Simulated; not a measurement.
# Sm2I: further runs on a relaxed guess, part 2 of 3

This session takes a relaxed cell of Sm2I and sets out to compute bands, density of states and charges, tighten the relaxation and compute its phonons.

DFT PBE, scalar-relativistic, plane waves, PAW; 4f electrons in the core of a trivalent norm-conserving potential. Earlier steps stand in the parts before.

### 4 Relaxing to 0.001 eV/Å, on the response runs' mesh and smearing

input.yaml reads:

```yaml
crystal:
  lattice:
    - [3.8928754035, 0.0, 0.0]
    - [-1.9464377017, 3.3713289932, 0.0]
    - [0.0, 0.0, 7.7234441221]
  atoms:
    - { symbol: Sm, position: [0.6666666667, 0.3333333333, 0.822978054] }
    - { symbol: Sm, position: [0.3333333333, 0.6666666667, 0.177021946] }
    - { symbol: I, position: [0.0, 0.0, 0.5] }
basis:
  ecutwfc: 690
kpoints:
  mp_grid: { grid: [12, 12, 6] }
hamiltonian:
  xc: pbe
  pseudopotentials:
    kind: paw
    paw: { Sm: "pseudopotentials/pbe/nc/lanthanide_3plus/Sm.nc.paw" }
scf:
  occupations: { method: fermi_dirac, width: 0.15 }
output:
  forces: true
  stress: true
  eigenvalues: true
relax:
  adjacent_minimum: "off"
  f_tol: 0.001
  max_steps: 60
  cell: { stress_tol: 0.01 }
```

Command:

```sh
$ dft run input.yaml --threads 1 --pin off --max-ram 2560MiB --backend cpu --events-out ev --progress --plain --runs-dir out
```

The program printed:

```text
Warning: RAYON_NUM_THREADS=1 ignored (pool sized by the plan → 1); use --threads N
Sm: read from a norm-conserving record beside PAW files; such a site has no one-centre terms, and under a hybrid no exact exchange with its core (scaled_semilocal), whatever hamiltonian.pseudopotentials.frozen_core_exchange says
band count auto-derived: 25, from the close of a first SCF at 24 (N_el = 39.0; filled up to band 20; 24 by the electrons, moments and atoms)
Engine: dft, x86_64-unknown-linux-gnu
Pseudopotentials: kind: paw
Pseudopotential: Sm, nc, valence charge 11, recommended cutoff 680.284656 eV (normal), <dir>
Pseudopotential: I, paw, valence charge 17, recommended cutoff 420 eV (normal), I.paw
Functional definition: PBE
  parameter kappa = 0.804
  parameter beta = 0.06672455060314922
  exchange = pbe_x(kappa = kappa, mu = beta*pi^2/3)
  correlation = pbe_c(beta = beta)
Crystal: 3 atoms, lattice volume = 101.364 Å³
Basis set: ecut = 690 eV, 4191 PW (Γ), exchange–correlation on 72×72×144 points (8 copies of the dense FFT grid, shifted against one another)
Bands: 24, of which v1, the nominal top of the filled ones, is band 20 counted from 1 (19 counted from 0)
Symmetry: 12 space group operations
Space group: P-3m1 (ITA 164), of the structure as read, at distance tolerance 4.7e-5 Å
k-points: 100 of 864
Non-local potential: Sm, projectors of the file, l = 0: 2, l = 1: 2, l = 2: 2, l = 3: 1
Non-local potential: I, projectors of the file, l = 0: 2, l = 1: 2, l = 2: 2, l = 3: 2
PAW form: soft (Blöchl's): semilocal exchange-correlation on the pseudo side does not see the compensation charge
PAW one-centre angular grid: I, 590 points (default); XC on 64 Gauss nodes
Initial density: superposition of atomic densities (chi_scale 0.1, normalization cell, long waves kept (reshape's long-wave potential 0.34 eV rms))
Initial wavefunctions: pseudopotential atomic-orbital guess
Functional: x = pbe(κ = 0.804, μ = 0.2195149727645171), c = pbe(β = 0.06672455060314922)
SCF iter   1: F=—  HF=-9717.304406 eV  |F-HF|=—  |Δ(HF+E_count)|=         —  Δρ=1.41e-1  dr2=1.92e2  ethr=3.10e-3  ⟨swp⟩=6.0  Hψ=11272  notcnv=0
preconditioner: auto → Kerker (q_TF=auto, 2.327 Å⁻¹)  [metal: Δε(μ)=0.010 eV  Ē_g=4.059 eV  σ=0.150 eV  W_gap=0.02  n_scr=22 (ndim 8)  ℏωp=13.3 eV  f_vac=0.000  D(μ)=4.10/eV (n_scr^D=36)]
SCF iter   2: F=—  HF=-9699.756216 eV  |F-HF|=—  |Δ(HF+E_count)|=    1.75e1  Δρ=5.61e-2  dr2=3.52e1  ethr=3.10e-3  ⟨swp⟩=4.8  Hψ=6462  notcnv=0
SCF iter   3: F=—  HF=-9695.954948 eV  |F-HF|=—  |Δ(HF+E_count)|=    3.80e0  Δρ=2.03e-2  dr2=3.39e0  ethr=3.10e-3  ⟨swp⟩=4.9  Hψ=5741  notcnv=0  defer=1
SCF iter   4: F=—  HF=-9695.334229 eV  |F-HF|=—  |Δ(HF+E_count)|=   6.21e-1  Δρ=8.82e-3  dr2=7.60e-1  ethr=3.10e-3  ⟨swp⟩=4.0  Hψ=4989  notcnv=0
SCF iter   5: F=—  HF=-9695.171071 eV  |F-HF|=—  |Δ(HF+E_count)|=   1.63e-1  Δρ=3.89e-3  dr2=1.29e-1  ethr=1.95e-3  ⟨swp⟩=4.2  Hψ=4602  notcnv=0  defer=2
SCF iter   6: F=—  HF=-9695.142550 eV  |F-HF|=—  |Δ(HF+E_count)|=   2.85e-2  Δρ=1.56e-3  dr2=1.06e-2  ethr=3.31e-4  ⟨swp⟩=2.7  Hψ=4158  notcnv=0  defer=1
SCF iter   7: F=—  HF=-9695.140983 eV  |F-HF|=—  |Δ(HF+E_count)|=   1.57e-3  Δρ=6.35e-4  dr2=2.32e-3  ethr=2.73e-5  ⟨swp⟩=2.7  Hψ=4097  notcnv=0  defer=1
SCF iter   8: F=—  HF=-9695.140569 eV  |F-HF|=—  |Δ(HF+E_count)|=   4.14e-4  Δρ=1.36e-4  dr2=3.93e-5  ethr=5.94e-6  ⟨swp⟩=2.5  Hψ=3898  notcnv=0
SCF iter   9: F=—  HF=-9695.140569 eV  |F-HF|=—  |Δ(HF+E_count)|=   1.95e-7  Δρ=4.64e-5  dr2=3.81e-6  ethr=1.01e-7  ⟨swp⟩=3.1  Hψ=4907  notcnv=0
SCF iter  10: F=—  HF=-9695.140568 eV  |F-HF|=—  |Δ(HF+E_count)|=   5.04e-7  Δρ=1.01e-5  dr2=6.36e-7  ethr=9.78e-9  ⟨swp⟩=3.0  Hψ=4358  notcnv=0
SCF iter  11: F=-9695.140568 eV  HF=-9695.140568 eV  |F-HF|=1.69e-9  |Δ(HF+E_count)|=   9.98e-8  Δρ=1.86e-6  dr2=3.77e-9  ethr=2.56e-10  ⟨swp⟩=11.9  Hψ=18336  notcnv=0
SCF 1, on 24 bands, converged in 11 iterations: F = -9695.140568 eV; the run's SCF on all bands comes behind
Bands: 25, of which v1, the nominal top of the filled ones, is band 20 counted from 1 (19 counted from 0)
Initial density: handed on by an earlier stage of this run
iter 1 solved again at ethr=3.87e-7 eV; its pass at ethr=3.10e-3 eV (dr2=1.51e-4 eV) is discarded
SCF iter   1: F=—  HF=-9695.140568 eV  |F-HF|=—  |Δ(HF+E_count)|=         —  Δρ=2.20e-6  dr2=4.87e-9  ethr=3.87e-7  ⟨swp⟩=5.0  Hψ=20830  notcnv=0
eigensolver tolerance schedule: the retry pair's looser diagonalisation over-reported the residual by 30999.95 of it (diagonalisation noise at an unbounded share of the residual, at the tolerance the schedule requests for it); recorded, not acted on — ethr = c·dr2/N_el stays at c = 1.0e-1
preconditioner: auto → Kerker (q_TF=auto, 2.327 Å⁻¹)  [metal: Δε(μ)=0.018 eV  Ē_g=4.629 eV  σ=0.150 eV  W_gap=0.03  n_scr=22 (ndim 8)  ℏωp=12.2 eV  f_vac=0.000  D(μ)=2.81/eV (n_scr^D=22)]
SCF iter   2: F=—  HF=-9695.140568 eV  |F-HF|=—  |Δ(HF+E_count)|=   1.60e-7  Δρ=1.39e-6  dr2=1.91e-9  ethr=1.25e-11  ⟨swp⟩=10.5  Hψ=14447  notcnv=0
SCF iter   3: F=-9695.140568 eV  HF=-9695.140568 eV  |F-HF|=3.53e-10  |Δ(HF+E_count)|=  7.95e-10  Δρ=8.31e-7  dr2=9.00e-10  ethr=4.90e-12  ⟨swp⟩=1.4  Hψ=6363  notcnv=0
SCF 2 converged in 3 iterations: F = -9695.140568 eV  dr2 = 9.00e-10
relax step   1: F+E_penalty+E_count = -9695.14056845 eV  Δ(F+E_penalty+E_count) = +0.000e0 eV  max|allowed force component| = 2.301e-2 eV/Å  Δτ_max = 0.0000 Å  P = -0.004 GPa  Ω = 101.364 Å³  (14 SCF iters, dr2 threshold 1.00e-7 eV, accepted)
Crystal: 3 atoms, lattice volume = 101.353 Å³
Basis set: ecut = 690 eV, 4215 PW (Γ), exchange–correlation on 72×72×144 points (8 copies of the dense FFT grid, shifted against one another)
Initial wavefunctions: those handed on with the density
iter 1 solved again at ethr=3.04e-6 eV; its pass at ethr=3.10e-3 eV (dr2=1.19e-3 eV) is discarded
SCF iter   1: F=—  HF=-9695.141039 eV  |F-HF|=—  |Δ(HF+E_count)|=         —  Δρ=4.71e-4  dr2=1.21e-3  ethr=3.04e-6  ⟨swp⟩=3.0  Hψ=16236  notcnv=0
preconditioner: auto → Kerker (q_TF=auto, 2.327 Å⁻¹)  [metal: Δε(μ)=0.019 eV  Ē_g=4.625 eV  σ=0.150 eV  W_gap=0.03  n_scr=22 (ndim 8)  ℏωp=12.2 eV  f_vac=0.000  D(μ)=2.81/eV (n_scr^D=22)]
SCF iter   2: F=—  HF=-9695.140901 eV  |F-HF|=—  |Δ(HF+E_count)|=   1.38e-4  Δρ=2.98e-4  dr2=5.97e-4  ethr=3.04e-6  ⟨swp⟩=1.1  Hψ=2532  notcnv=0
SCF iter   3: F=—  HF=-9695.140775 eV  |F-HF|=—  |Δ(HF+E_count)|=   1.26e-4  Δρ=6.88e-5  dr2=2.37e-5  ethr=1.53e-6  ⟨swp⟩=2.0  Hψ=2940  notcnv=0
SCF iter   4: F=—  HF=-9695.140769 eV  |F-HF|=—  |Δ(HF+E_count)|=   5.63e-6  Δρ=2.30e-5  dr2=1.63e-6  ethr=6.09e-8  ⟨swp⟩=2.1  Hψ=3885  notcnv=0
SCF iter   5: F=—  HF=-9695.140769 eV  |F-HF|=—  |Δ(HF+E_count)|=   3.69e-7  Δρ=8.00e-6  dr2=1.63e-7  ethr=4.17e-9  ⟨swp⟩=2.9  Hψ=4660  notcnv=0
SCF iter   6: F=-9695.140769 eV  HF=-9695.140769 eV  |F-HF|=4.77e-10  |Δ(HF+E_count)|=   5.58e-9  Δρ=2.96e-6  dr2=1.43e-8  ethr=2.19e-10  ⟨swp⟩=8.2  Hψ=12212  notcnv=0
SCF 3 converged in 6 iterations: F = -9695.140769 eV  dr2 = 1.43e-8
relax step   2: F+E_penalty+E_count = -9695.14076878 eV  Δ(F+E_penalty+E_count) = -2.003e-4 eV  max|allowed force component| = 3.222e-2 eV/Å  Δτ_max = 0.0051 Å  P = +0.041 GPa  Ω = 101.353 Å³  energy of the carried Pulay correction = +1.106e-7 eV  (6 SCF iters, dr2 threshold 8.55e-8 eV, accepted)
Crystal: 3 atoms, lattice volume = 101.393 Å³
iter 1 solved again at ethr=6.05e-7 eV; its pass at ethr=3.10e-3 eV (dr2=2.36e-4 eV) is discarded
SCF iter   1: F=—  HF=-9695.140945 eV  |F-HF|=—  |Δ(HF+E_count)|=         —  Δρ=2.18e-4  dr2=2.40e-4  ethr=6.05e-7  ⟨swp⟩=2.2  Hψ=13933  notcnv=0
preconditioner: auto → Kerker (q_TF=auto, 2.327 Å⁻¹)  [metal: Δε(μ)=0.018 eV  Ē_g=4.636 eV  σ=0.150 eV  W_gap=0.03  n_scr=22 (ndim 8)  ℏωp=12.2 eV  f_vac=0.000  D(μ)=2.82/eV (n_scr^D=22)]
SCF iter   2: F=—  HF=-9695.140920 eV  |F-HF|=—  |Δ(HF+E_count)|=   2.44e-5  Δρ=1.39e-4  dr2=1.20e-4  ethr=6.05e-7  ⟨swp⟩=1.5  Hψ=2591  notcnv=0
SCF iter   3: F=—  HF=-9695.140896 eV  |F-HF|=—  |Δ(HF+E_count)|=   2.43e-5  Δρ=3.40e-5  dr2=3.93e-6  ethr=3.07e-7  ⟨swp⟩=2.0  Hψ=3716  notcnv=0
SCF iter   4: F=—  HF=-9695.140891 eV  |F-HF|=—  |Δ(HF+E_count)|=   5.64e-6  Δρ=1.57e-5  dr2=8.86e-7  ethr=1.01e-8  ⟨swp⟩=2.8  Hψ=3989  notcnv=0
SCF iter   5: F=—  HF=-9695.140890 eV  |F-HF|=—  |Δ(HF+E_count)|=   1.79e-7  Δρ=5.92e-6  dr2=8.91e-8  ethr=2.27e-9  ⟨swp⟩=2.0  Hψ=3748  notcnv=0
SCF iter   6: F=-9695.140890 eV  HF=-9695.140890 eV  |F-HF|=3.95e-10  |Δ(HF+E_count)|=   1.17e-8  Δρ=1.52e-6  dr2=3.85e-9  ethr=1.66e-10  ⟨swp⟩=7.8  Hψ=11781  notcnv=0
SCF 4 converged in 6 iterations: F = -9695.140890 eV  dr2 = 3.85e-9
relax step   3: F+E_penalty+E_count = -9695.14089032 eV  Δ(F+E_penalty+E_count) = -1.215e-4 eV  max|allowed force component| = 3.293e-3 eV/Å  Δτ_max = 0.0032 Å  P = +0.014 GPa  Ω = 101.393 Å³  energy of the carried Pulay correction = -3.006e-7 eV  (6 SCF iters, dr2 threshold 6.49e-8 eV, accepted)
Crystal: 3 atoms, lattice volume = 101.421 Å³
iter 1 solved again at ethr=1.82e-8 eV; its pass at ethr=3.10e-3 eV (dr2=7.10e-6 eV) is discarded
SCF iter   1: F=—  HF=-9695.140898 eV  |F-HF|=—  |Δ(HF+E_count)|=         —  Δρ=3.46e-5  dr2=6.95e-6  ethr=1.82e-8  ⟨swp⟩=3.0  Hψ=16882  notcnv=0
preconditioner: auto → Kerker (q_TF=auto, 2.327 Å⁻¹)  [metal: Δε(μ)=0.019 eV  Ē_g=4.636 eV  σ=0.150 eV  W_gap=0.03  n_scr=22 (ndim 8)  ℏωp=12.2 eV  f_vac=0.000  D(μ)=2.82/eV (n_scr^D=22)]
SCF iter   2: F=—  HF=-9695.140896 eV  |F-HF|=—  |Δ(HF+E_count)|=   1.99e-6  Δρ=2.30e-5  dr2=3.91e-6  ethr=1.78e-8  ⟨swp⟩=1.0  Hψ=2500  notcnv=0
SCF iter   3: F=—  HF=-9695.140895 eV  |F-HF|=—  |Δ(HF+E_count)|=   6.70e-7  Δρ=7.48e-6  dr2=1.44e-7  ethr=1.00e-8  ⟨swp⟩=2.2  Hψ=3362  notcnv=0
SCF iter   4: F=—  HF=-9695.140895 eV  |F-HF|=—  |Δ(HF+E_count)|=   1.22e-8  Δρ=2.36e-6  dr2=2.67e-8  ethr=3.68e-10  ⟨swp⟩=2.4  Hψ=3949  notcnv=0
SCF iter   5: F=-9695.140895 eV  HF=-9695.140895 eV  |F-HF|=5.09e-11  |Δ(HF+E_count)|=   5.26e-9  Δρ=6.93e-7  dr2=8.64e-10  ethr=2.81e-12  ⟨swp⟩=6.1  Hψ=13375  notcnv=0
SCF 5 converged in 5 iterations: F = -9695.140895 eV  dr2 = 8.64e-10
relax step   4: F+E_penalty+E_count = -9695.14089548 eV  Δ(F+E_penalty+E_count) = -5.162e-6 eV  max|allowed force component| = 2.005e-4 eV/Å  Δτ_max = 0.0004 Å  P = +0.003 GPa  Ω = 101.421 Å³  energy of the carried Pulay correction = -5.848e-7 eV  (5 SCF iters, dr2 threshold 1.10e-9 eV, accepted)
Initial wavefunctions: pseudopotential atomic-orbital guess (no wavefunctions were taken with the density)
iter 1 solved again at ethr=3.76e-7 eV; its pass at ethr=3.10e-3 eV (dr2=1.47e-4 eV) is discarded
SCF iter   1: F=—  HF=-9695.140897 eV  |F-HF|=—  |Δ(HF+E_count)|=         —  Δρ=1.31e-5  dr2=4.04e-9  ethr=3.76e-7  ⟨swp⟩=5.0  Hψ=20802  notcnv=0
eigensolver tolerance schedule: the retry pair's looser diagonalisation over-reported the residual by 36350.79 of it (diagonalisation noise at an unbounded share of the residual, at the tolerance the schedule requests for it); recorded, not acted on — ethr = c·dr2/N_el stays at c = 1.0e-1
preconditioner: auto → Kerker (q_TF=auto, 2.327 Å⁻¹)  [metal: Δε(μ)=0.019 eV  Ē_g=4.635 eV  σ=0.150 eV  W_gap=0.03  n_scr=22 (ndim 8)  ℏωp=12.2 eV  f_vac=0.000  D(μ)=2.82/eV (n_scr^D=22)]
SCF iter   2: F=—  HF=-9695.140896 eV  |F-HF|=—  |Δ(HF+E_count)|=   1.32e-6  Δρ=6.60e-6  dr2=1.30e-9  ethr=1.03e-11  ⟨swp⟩=5.0  Hψ=9027  notcnv=0
SCF iter   3: F=—  HF=-9695.140896 eV  |F-HF|=—  |Δ(HF+E_count)|=   4.84e-7  Δρ=2.61e-6  dr2=3.93e-10  ethr=3.33e-12  ⟨swp⟩=2.7  Hψ=4636  notcnv=0
SCF iter   4: F=—  HF=-9695.140896 eV  |F-HF|=—  |Δ(HF+E_count)|=   6.81e-8  Δρ=1.24e-6  dr2=1.29e-10  ethr=1.01e-12  ⟨swp⟩=1.4  Hψ=2565  notcnv=0
SCF iter   5: F=—  HF=-9695.140896 eV  |F-HF|=—  |Δ(HF+E_count)|=   1.87e-8  Δρ=3.30e-7  dr2=2.40e-11  ethr=1.00e-12  ⟨swp⟩=1.5  Hψ=2609  notcnv=0
SCF iter   6: F=—  HF=-9695.140896 eV  |F-HF|=—  |Δ(HF+E_count)|=   1.37e-9  Δρ=4.60e-8  dr2=2.22e-12  ethr=1.00e-12  ⟨swp⟩=1.6  Hψ=2686  notcnv=0
SCF iter   7: F=-9695.140896 eV  HF=-9695.140896 eV  |F-HF|=0.00e0  |Δ(HF+E_count)|=  1.09e-11  Δρ=1.15e-8  dr2=1.11e-13  ethr=1.00e-12  ⟨swp⟩=7.8  Hψ=12494  notcnv=0
SCF 6 converged in 7 iterations: F = -9695.140896 eV  dr2 = 1.11e-13
relax step   5: F+E_penalty+E_count = -9695.14089638 eV  Δ(F+E_penalty+E_count) = -8.992e-7 eV  max|allowed force component| = 1.957e-4 eV/Å  Δτ_max = 0.0000 Å  P = +0.003 GPa  Ω = 101.421 Å³  stress off target by 4.59e-3 GPa  SCF on the basis re-selected at this cell (its energy is not comparable with the rows above)  (7 SCF iters)
basis re-selected at this cell: Δ(F+E_penalty+E_count) = -8.992e-7 eV, ΔP = +0.000 GPa vs the last step (what re-selecting the basis moved, of the pressure what is left beyond the Pulay correction that the steps carried, after the strain that the cell walked since its last selection, with what the two solves' SCF thresholds leave and, on support functions, any second-order correction that the steps lacked; it is no measure of the basis error at this ecutwfc). This SCF's stress stands 4.59e-3 GPa from its target on what of the cell is left free (relax.cell.stress_tol is 1.00e-2 GPa) and its largest allowed force component is 1.96e-4 eV/Å (relax.f_tol is 1.00e-3 eV/Å): within both
SCF converged after 7 iterations
Free energy (F): -9695.140896 eV
Harris-Foulkes:  -9695.140896 eV  (|F-HF|=0.00e0)
Internal energy: -9694.936259 eV  (E = F + TS)
E sigma→0 (E₀):  -9695.038578 eV
Entropy (-TS):   -0.204637 eV (-68.212 meV/atom)
Fermi energy:    10.666347 eV
--- Per-component energies (eV) ---
  E_band       = -532.515515
  E_kinetic    = 706.280750
  E_local      = -2955.241436  (includes V_loc(G=0)·N_el)
  E_nonlocal   = -24.594686
  E_hartree    = 1330.013184
  E_xc         = -670.577618
  E_vxc        = -501.316865  (∫ρ·V_xc dr)
  E_paw        = -4816.938958  (= ΣΔE_a)
  E_vpaw       = -417.669638  (= ΣTr[D̂ρ^β])
  E_aug_tail   = -0.000019  (compensation charges beyond the density's cutoff)
  E_ewald      = -3263.877476
  E_smearing   = -0.204637  (= −TS)
  E_closure    = -0.000000  (closes the sum)
  Σ components = -9695.140896   (vs F -9695.140896, Δ=0.00e0)
--- Forces (eV/Å), atoms counted from 1 ---
  atom   1  Sm     0.00000000    -0.00000000     0.00019565
  atom   2  Sm    -0.00000000     0.00000000    -0.00019565
  atom   3  I      0.00000000     0.00000000     0.00000000
  max |Σ_I F_I| component: 9.25e-18 eV/Å
--- Stress (GPa, compression-positive) ---
        0.004585      -0.000000      -0.000000
       -0.000000       0.004585       0.000000
       -0.000000       0.000000       0.000658
  P = ⅓ Tr σ = 0.0033 GPa (0.033 kbar)
--- Band table (eV; the first three rows and the last of 100) ---
  k-point 0: bands = ["-36.2211", "-36.2086", "-36.2086", "-36.1652", "-36.1652", "-30.8949", "-30.8356", "-10.6177", "-10.1307", "-10.0988", "-10.0988", "-10.0033", "-10.0033", "-4.3250", "4.8413", "7.6078", "7.7383", "7.7383", "9.6176", "11.7273", "11.7273", "11.7749", "11.9617", "11.9617", "13.1274"]
  k-point 1: bands = ["-36.2211", "-36.2086", "-36.2086", "-36.1652", "-36.1652", "-30.8948", "-30.8357", "-10.6089", "-10.1417", "-10.0989", "-10.0989", "-10.0032", "-10.0032", "-4.3184", "4.7529", "7.7289", "7.7289", "7.8196", "9.5390", "11.7417", "11.7417", "11.8681", "12.0171", "12.0171", "13.2084"]
  k-point 2: bands = ["-36.2211", "-36.2086", "-36.2086", "-36.1652", "-36.1652", "-30.8947", "-30.8358", "-10.5898", "-10.1650", "-10.0991", "-10.0991", "-10.0030", "-10.0030", "-4.3051", "4.5970", "7.7104", "7.7104", "8.3129", "9.3039", "11.7134", "11.7134", "12.0861", "12.2439", "12.2439", "13.1096"]
  k-point 99: bands = ["-36.2199", "-36.2091", "-36.2091", "-36.1639", "-36.1639", "-30.8385", "-30.8385", "-10.4536", "-10.4536", "-10.3896", "-10.2153", "-10.1321", "-10.1321", "-3.6051", "5.0712", "5.0712", "5.6001", "10.0947", "10.4815", "10.4815", "11.8414", "11.8414", "12.0229", "13.7879", "14.0276"]
--- Relaxed structure (4 steps of the walk, 4 accepted, 1 SCFs on fresh bases) ---
  F+E_penalty+E_count = -9695.14089638 eV   max|allowed force component| = 1.957e-4 eV/Å   (the final SCF, on the basis selected at the relaxed cell)
  cell:  # Å, volume = 101.4208 Å³
    - [3.900191813468526, -2.89217150309369e-11, -1.6319092875104477e-19]
    - [-1.9500959067092156, 3.377665190110303, 2.802853996315354e-30]
    - [-3.2376993579455957e-19, -1.8692865957687865e-19, 7.698826181487962]
  atoms:
    - { symbol: Sm, position: [0.6666666666666666, 0.33333333333333326, 0.8231661268888405] }
    - { symbol: Sm, position: [0.3333333333333333, 0.6666666666666665, 0.17683387311115953] }
    - { symbol: I, position: [-6.018531076210112e-35, 0.0, 0.5] }
```

It took 5.6 min on 1 thread of Intel Xeon at 2.50GHz (Skylake/Cascade Lake), shared host; peak memory 0.71 GiB.

The steps of the relaxation:

| step | E - E(step 1) (eV/cell) | largest force component (eV/Å) | pressure (GPa) | volume (Å³) |
| --- | --- | --- | --- | --- |
| 1 | 0.0000 | 0.0230 | 0.00 | 101.36 |
| 2 | -0.0002 | 0.0322 | 0.04 | 101.35 |
| 3 | -0.0003 | 0.0033 | 0.01 | 101.39 |
| 4 | -0.0003 | 0.0002 | 0.00 | 101.42 |
| 5 | -0.0003 | 0.0002 | 0.00 | 101.42 |

Step 1 is the start. Step 5 repeats the geometry before it on a plane-wave basis chosen anew for that cell, so its energy need not be comparable with the rows above.

|  | before | after | change |
| --- | --- | --- | --- |
| a (Å) | 3.893 | 3.900 | +0.2 % |
| b (Å) | 3.893 | 3.900 | +0.2 % |
| c (Å) | 7.723 | 7.699 | -0.3 % |
| volume (Å³/atom) | 33.79 | 33.81 | +0.1 % |
| shortest distance (Å) | 3.358 | 3.356 | -0.1 % |
| space group (0.01 Å) | P-3m1 | P-3m1 | same |

The run keeps the 12 symmetry operations of the start, so it could not have lowered the symmetry.

### 5 The same system, input altered

input.yaml reads:

```yaml
crystal:
  lattice:
    - [3.9001918135, 0.0, 0.0]
    - [-1.9500959067, 3.3776651901, 0.0]
    - [0.0, 0.0, 7.6988261815]
  atoms:
    - { symbol: Sm, position: [0.6666666667, 0.3333333333, 0.8231661269] }
    - { symbol: Sm, position: [0.3333333333, 0.6666666667, 0.1768338731] }
    - { symbol: I, position: [0.0, 0.0, 0.5] }
basis:
  ecutwfc: 690
kpoints:
  mp_grid: { grid: [12, 12, 6] }
hamiltonian:
  xc: pbe
  pseudopotentials:
    kind: paw
    paw: { Sm: "pseudopotentials/pbe/nc/lanthanide_3plus/Sm.nc.paw" }
  hubbard: { sites: [{ species: Sm, l: f, u_eff: 6.0 }], double_counting: amf }
scf:
  occupations: { method: fermi_dirac, width: 0.15 }
output:
  forces: true
  eigenvalues: true
  stress: true
```

Command:

```sh
$ dft run input.yaml --threads 1 --pin off --max-ram 2560MiB --backend cpu --events-out ev --progress --plain --runs-dir out
```

The program printed:

```text
Error: inconsistent input (hamiltonian.hubbard.sites[].l, hamiltonian.hubbard.sites[].shell): hamiltonian.hubbard: the Sm pseudopotential carries no l=3 pseudo-atomic shell — pick an l its table provides
```

It took 0.2 s on 1 thread of Intel Xeon at 2.50GHz (Skylake/Cascade Lake), shared host; peak memory 0.085 GiB.

### 6 What went wrong

Nothing was computed: the input was turned down at the start. Its message: «inconsistent input (hamiltonian.hubbard.sites[].l, hamiltonian.hubbard.sites[].shell): hamiltonian.hubbard: the Sm pseudopotential carries no l=3 pseudo-atomic shell — pick an l its table provides»

The suspect setting: hamiltonian.hubbard.sites is [{species: Sm, l: f, u_eff: 6.0}]. There is no such shell to put a U on.

The cure: delete hamiltonian.hubbard.sites.

(Part 2 of 3 ends here.)
